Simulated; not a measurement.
# C₄H₁₀Si: a spread of methods and bases, part 2 of 2

Gaussian basis; the settings change from run to run. The steps go on from the part before.

### 6 wPBEh/aug-pcseg-2

This run has atoms shaken by 0.03 Å.

The input, in.yaml:

```yaml
crystal:
  periodic: [false, false, false]
  atoms:
    - {symbol: C, position_ang: [-1.960567, 1.131141, 1.624233]}
    - {symbol: C, position_ang: [-1.354416, 0.400610, 0.446895]}
    - {symbol: C, position_ang: [-0.075375, -0.154903, 0.529985]}
    - {symbol: Si, position_ang: [0.624766, -1.111636, -0.854346]}
    - {symbol: C, position_ang: [2.245312, -0.370587, -1.367064]}
    - {symbol: H, position_ang: [-2.109659, 2.224883, 1.339491]}
    - {symbol: H, position_ang: [-1.331386, 1.166133, 2.500634]}
    - {symbol: H, position_ang: [-2.946665, 0.778569, 1.834477]}
    - {symbol: H, position_ang: [-1.874852, 0.389351, -0.388681]}
    - {symbol: H, position_ang: [0.457046, -0.113749, 1.485998]}
    - {symbol: H, position_ang: [0.767225, -2.599577, -0.481986]}
    - {symbol: H, position_ang: [-0.363242, -1.076048, -1.965485]}
    - {symbol: H, position_ang: [2.962142, -0.383897, -0.582205]}
    - {symbol: H, position_ang: [2.683313, -0.946196, -2.230259]}
    - {symbol: H, position_ang: [2.116903, 0.658644, -1.734542]}
basis:
  gaussian: {orbitals: aug-pcseg-2}
hamiltonian: {xc: {name: wPBEh}}
```

Launch:

```
$ dft run in.yaml --threads 4 --pin off --events-out ev --progress --plain --max-ram 10444MiB
```

Output, cut to the lines that bear on the results:

```text
Functional definition: wPBEh
  name "wPBEh"
  cite "Heyd, Scuseria & Ernzerhof, J. Chem. Phys. 118, 8207 (2003) doi:10.1063/1.1564060"
  cite "Krukau, Vydrov, Izmaylov & Scuseria, J. Chem. Phys. 125, 224106 (2006) doi:10.1063/1.2404663"
  cite "Heyd & Scuseria, J. Chem. Phys. 120, 7274 (2004) doi:10.1063/1.1668634"
  cite "Ernzerhof & Perdew, J. Chem. Phys. 109, 3313 (1998) doi:10.1063/1.476928"
  cite "Perdew, Burke & Ernzerhof, Phys. Rev. Lett. 77, 3865 (1996) doi:10.1103/PhysRevLett.77.3865"
  parent pbe
[...]
1770 factors; their error is unknown
220 factors; integrals over basis functions are off by at most 2.4e-6 eV
[...]
mean field -12182.22678271 eV, -447.6885768548 hartree, gradient 4.9e-5 eV, S^2 0.000000; 0 other end points of the search recorded, 0 dependent functions left out
reference -12182.22686357 eV, -447.6885798261 hartree; 24, 24 occupied and 440, 440 virtual orbitals, 1770 factors
Total energy: -12182.22686357 eV, -447.6885798261 hartree
```

It took 14 s on 4 threads of Intel Xeon Platinum 8375C at 2.90GHz, shared host; peak memory 1.4 GiB.

### 7 revPBE0/aug-cc-pVTZ

The input, in.yaml:

```yaml
crystal:
  periodic: [false, false, false]
  atoms:
    - {symbol: C, position_ang: [-1.955080, 1.174274, 1.592369]}
    - {symbol: C, position_ang: [-1.306008, 0.413431, 0.488306]}
    - {symbol: C, position_ang: [-0.122377, -0.196612, 0.553147]}
    - {symbol: Si, position_ang: [0.630033, -1.121415, -0.869134]}
    - {symbol: C, position_ang: [2.263742, -0.376461, -1.400864]}
    - {symbol: H, position_ang: [-2.141151, 2.211046, 1.293487]}
    - {symbol: H, position_ang: [-1.339390, 1.178687, 2.493480]}
    - {symbol: H, position_ang: [-2.930624, 0.743672, 1.840651]}
    - {symbol: H, position_ang: [-1.870689, 0.365101, -0.443373]}
    - {symbol: H, position_ang: [0.423890, -0.136737, 1.496164]}
    - {symbol: H, position_ang: [0.859363, -2.545799, -0.488632]}
    - {symbol: H, position_ang: [-0.343238, -1.093204, -1.998140]}
    - {symbol: H, position_ang: [2.979793, -0.383596, -0.575212]}
    - {symbol: H, position_ang: [2.699320, -0.941513, -2.228448]}
    - {symbol: H, position_ang: [2.130617, 0.658323, -1.724500]}
basis:
  gaussian: {orbitals: aug-cc-pVTZ}
hamiltonian: {xc: {name: revPBE0}}
```

The command is unchanged.

Output, cut to the lines that bear on the results:

```text
Functional definition: revPBE0
  name "revPBE0"
  cite "Zhang & Yang, Phys. Rev. Lett. 80, 890 (1998) doi:10.1103/PhysRevLett.80.890"
  cite "Adamo & Barone, J. Chem. Phys. 110, 6158 (1999) doi:10.1063/1.478522"
  cite "Perdew, Burke & Ernzerhof, Phys. Rev. Lett. 77, 3865 (1996) doi:10.1103/PhysRevLett.77.3865"
[...]
1782 factors; their error is unknown
[...]
mean field -12187.31727703 eV, -447.8756490706 hartree, gradient 3.0e-5 eV, S^2 0.000000; 0 other end points of the search recorded, 0 dependent functions left out
reference -12187.31735047 eV, -447.8756517695 hartree; 24, 24 occupied and 440, 440 virtual orbitals, 1782 factors
Total energy: -12187.31735047 eV, -447.8756517695 hartree
```

It took 12 s on 4 threads of Intel Xeon Platinum 8375C at 2.90GHz, shared host; peak memory 1.4 GiB.

### 8 PBE-QIDH/def2-TZVPP

This run has unrestricted orbitals, a grid of angular degree 23, high accuracy.

in.yaml, as its differences from that of step 7:

```diff
@@ -19,3 +19,6 @@
 basis:
-  gaussian: {orbitals: aug-cc-pVTZ}
-hamiltonian: {xc: {name: revPBE0}}
+  gaussian: {orbitals: def2-TZVPP, final_grid: {core_spheres: 8, valence_spheres: 7, degree: 23}}
+magnetization: {spin_polarized: true, initial_magnetization: 0}
+hamiltonian: {xc: {name: PBE-QIDH}}
+accuracy: high
+output: {forces: true}
```

The command is unchanged.

Output, cut to the lines that bear on the results:

```text
Functional definition: PBE-QIDH
  name "PBE-QIDH"
  cite "Brémond, Sancho-García, Pérez-Jiménez & Adamo, J. Chem. Phys. 141, 031101 (2014) doi:10.1063/1.4890314"
  cite "Perdew, Burke & Ernzerhof, Phys. Rev. Lett. 77, 3865 (1996) doi:10.1103/PhysRevLett.77.3865"
[...]
5509 factors; integrals over basis functions are off by at most 4.9e-8 eV
[...]
mean field -12170.63281727 eV, -447.2625064834 hartree, gradient 4.9e-8 eV, S^2 0.000000; 2 other end points of the search recorded, 0 dependent functions left out
9 core orbitals not correlated: weight in the atoms' cores, before any rotation towards them, 1.000 or more for the frozen orbitals, at most 0.000 for the correlated occupied ones
reference -12170.63281923 eV, -447.2625065555 hartree; 15, 15 occupied and 282, 282 virtual orbitals, 5509 factors
second order -24.77957491 eV of doubles, -0.00000000 eV of singles
[...]
Atom 5 at    -2.141151     2.211046     1.293487 Å, force     0.046794    -0.190330     0.046133 eV/Å
Atom 6 at    -1.339390     1.178687     2.493480 Å, force    -0.093126    -0.008494    -0.163712 eV/Å
Atom 7 at    -2.930624     0.743672     1.840651 Å, force     0.184906     0.062546    -0.049440 eV/Å
Atom 8 at    -1.870689     0.365101    -0.443373 Å, force     0.108249     0.003754     0.159203 eV/Å
Atom 9 at     0.423890    -0.136737     1.496164 Å, force    -0.116631     0.005383    -0.149510 eV/Å
Atom 10 at     0.859363    -2.545799    -0.488632 Å, force    -0.025004     0.153806    -0.037681 eV/Å
Atom 11 at    -0.343238    -1.093204    -1.998140 Å, force     0.098685     0.001601     0.118678 eV/Å
Atom 12 at     2.979793    -0.383596    -0.575212 Å, force    -0.120253    -0.000114    -0.136853 eV/Å
Atom 13 at     2.699320    -0.941513    -2.228448 Å, force    -0.075560     0.091877     0.137482 eV/Å
Atom 14 at     2.130617     0.658323    -1.724500 Å, force     0.021775    -0.172813     0.054313 eV/Å
Dipole moment:    -0.031622     0.194296     0.102545 e Å
```

It took 2.6 min on 4 threads of Intel Xeon Platinum 8375C at 2.90GHz, shared host; peak memory 3.4 GiB.

Largest force 0.201 eV/Å, dipole 1.07 D, ⟨S²⟩ 0.000.

### 9 PBE-QIDH/def2-SVP

Options: unrestricted orbitals, finite nuclei.

in.yaml, as its differences from that of step 8:

```diff
@@ -19,6 +19,4 @@
 basis:
-  gaussian: {orbitals: def2-TZVPP, final_grid: {core_spheres: 8, valence_spheres: 7, degree: 23}}
+  gaussian: {orbitals: def2-SVP, nuclear_model: gaussian}
 magnetization: {spin_polarized: true, initial_magnetization: 0}
 hamiltonian: {xc: {name: PBE-QIDH}}
-accuracy: high
-output: {forces: true}
```

Launched as before.

Output, cut to the lines that bear on the results:

```text
Functional definition: PBE-QIDH
  name "PBE-QIDH"
  cite "Brémond, Sancho-García, Pérez-Jiménez & Adamo, J. Chem. Phys. 141, 031101 (2014) doi:10.1063/1.4890314"
  cite "Perdew, Burke & Ernzerhof, Phys. Rev. Lett. 77, 3865 (1996) doi:10.1103/PhysRevLett.77.3865"
[...]
1269 factors; integrals over basis functions are off by at most 1.4e-3 eV
[...]
mean field -12163.21640198 eV, -446.9899582486 hartree, gradient 2.1e-6 eV, S^2 0.000000; 2 other end points of the search recorded, 0 dependent functions left out
9 core orbitals not correlated: weight in the atoms' cores, before any rotation towards them, 1.000 or more for the frozen orbitals, at most 0.000 for the correlated occupied ones
reference -12163.21641577 eV, -446.9899587554 hartree; 15, 15 occupied and 100, 100 virtual orbitals, 1269 factors
second order -20.32694662 eV of doubles, -0.00000000 eV of singles
Total energy: -12169.99206464 eV, -447.2389592588 hartree
```

It took 4.9 s on 4 threads of Intel Xeon Platinum 8375C at 2.90GHz, shared host.

⟨S²⟩ 0.000.

### 10 rPW86-PBE/6-31G

This run has unrestricted orbitals, density fitting with cc-pVTZ-jkfit, rVV10 dispersion.

in.yaml, as its differences from that of step 9:

```diff
@@ -19,4 +19,4 @@
 basis:
-  gaussian: {orbitals: def2-SVP, nuclear_model: gaussian}
+  gaussian: {orbitals: 6-31G, fitting: {mean_field: cc-pVTZ-jkfit}}
 magnetization: {spin_polarized: true, initial_magnetization: 0}
-hamiltonian: {xc: {name: PBE-QIDH}}
+hamiltonian: {xc: {name: rPW86-PBE}, dispersion: rvv10}
```

Launched as before.

Output:

```text
Functional definition: rPW86-PBE+rVV10
  name "rPW86-PBE+rVV10"
  cite "Murray, Lee & Langreth, J. Chem. Theory Comput. 5, 2754 (2009) doi:10.1021/ct900365q"
  cite "Perdew, Burke & Ernzerhof, Phys. Rev. Lett. 77, 3865 (1996) doi:10.1103/PhysRevLett.77.3865"
  cite "Vydrov & Van Voorhis, J. Chem. Phys. 133, 244103 (2010) doi:10.1063/1.3521275"
  cite "Sabatini, Gorni & de Gironcoli, Phys. Rev. B 87, 041108(R) (2013) doi:10.1103/PhysRevB.87.041108"
  parent "pbe"
  exchange = rpw86_x
  correlation = pbe_c + rvv10(6.3, 0.0093)
737 factors; integrals over basis functions are off by at most 1.8e-3 eV
mean field evaluation 1: about -12186.3016 eV, gradient 5.1e1 eV
mean field evaluation 2: about -12171.3707 eV, gradient 7.0e1 eV
mean field evaluation 4: about -12199.6340 eV, gradient 5.9e0 eV
mean field evaluation 8: about -12199.8267 eV, gradient 5.6e-2 eV
mean field -12199.82672126 eV, -448.3353626669 hartree, gradient 3.0e-5 eV, S^2 0.000000; 0 other end points of the search recorded, 0 dependent functions left out
reference -12199.82682518 eV, -448.3353664857 hartree; 24, 24 occupied and 45, 45 virtual orbitals, 737 factors
Total energy: -12199.82682518 eV, -448.3353664857 hartree
```

Wall time 6.5 s (4 threads of Intel Xeon Platinum 8375C at 2.90GHz, shared host).

⟨S²⟩ 0.000.

### 11 All runs side by side

```
              level  charge  multiplicity  geometry  functions  energy (eV)     time
   PBEsol/def2-TZVP       0             1    shaken        221   -12144.069    2.3 s
    wB97/cc-pVTZ-DK       0             1   relaxed        294   -12207.564     12 s
      CCSD(T)/6-31G       0             1    scaled         69   -12151.953    2.3 s
     SPW92/def2-SVP       0             1   relaxed        124   -12109.780      6 s
  wPBEh/aug-pcseg-2       0             1    shaken        464   -12182.227     14 s
revPBE0/aug-cc-pVTZ       0             1   relaxed        464   -12187.317     12 s
PBE-QIDH/def2-TZVPP       0             1   relaxed        306   -12178.893  2.6 min
  PBE-QIDH/def2-SVP       0             1   relaxed        124   -12169.992    4.9 s
    rPW86-PBE/6-31G       0             1   relaxed         69   -12199.827    6.5 s
```

### 12 Outcome

The summary covers parts 1 to 2.

| quantity | value |
| --- | --- |
| runs | 9 |
| quickest | PBEsol/def2-TZVP, 2.3 s |
| slowest | PBE-QIDH/def2-TZVPP, 2.6 min |
| spread of total energies, same state and geometry | 97.8 eV |
| dipole, same state and geometry | 1.07 to 1.13 D |

What this shows: Run time spans a factor of 68, from PBEsol/def2-TZVP to PBE-QIDH/def2-TZVPP. The jobs differ in tasks and options as well as level. Total energies at one charge and spin differ by 98 eV between levels, so only differences within one level mean anything. Some of these runs are scalar-relativistic and others not, which shifts the totals of all-electron atoms past neon by several eV an atom and more; core potentials, where a basis has them, take the core out of the total altogether. At the PBE0-D4/def2-TZVP geometry and in the same state, the sound runs without point charges leave forces up to 0.87 eV/Å (SPW92/def2-SVP), against 8.0 eV/Å where the atoms were moved. At that geometry and state the dipole changes by 6 % between the lowest and highest value.
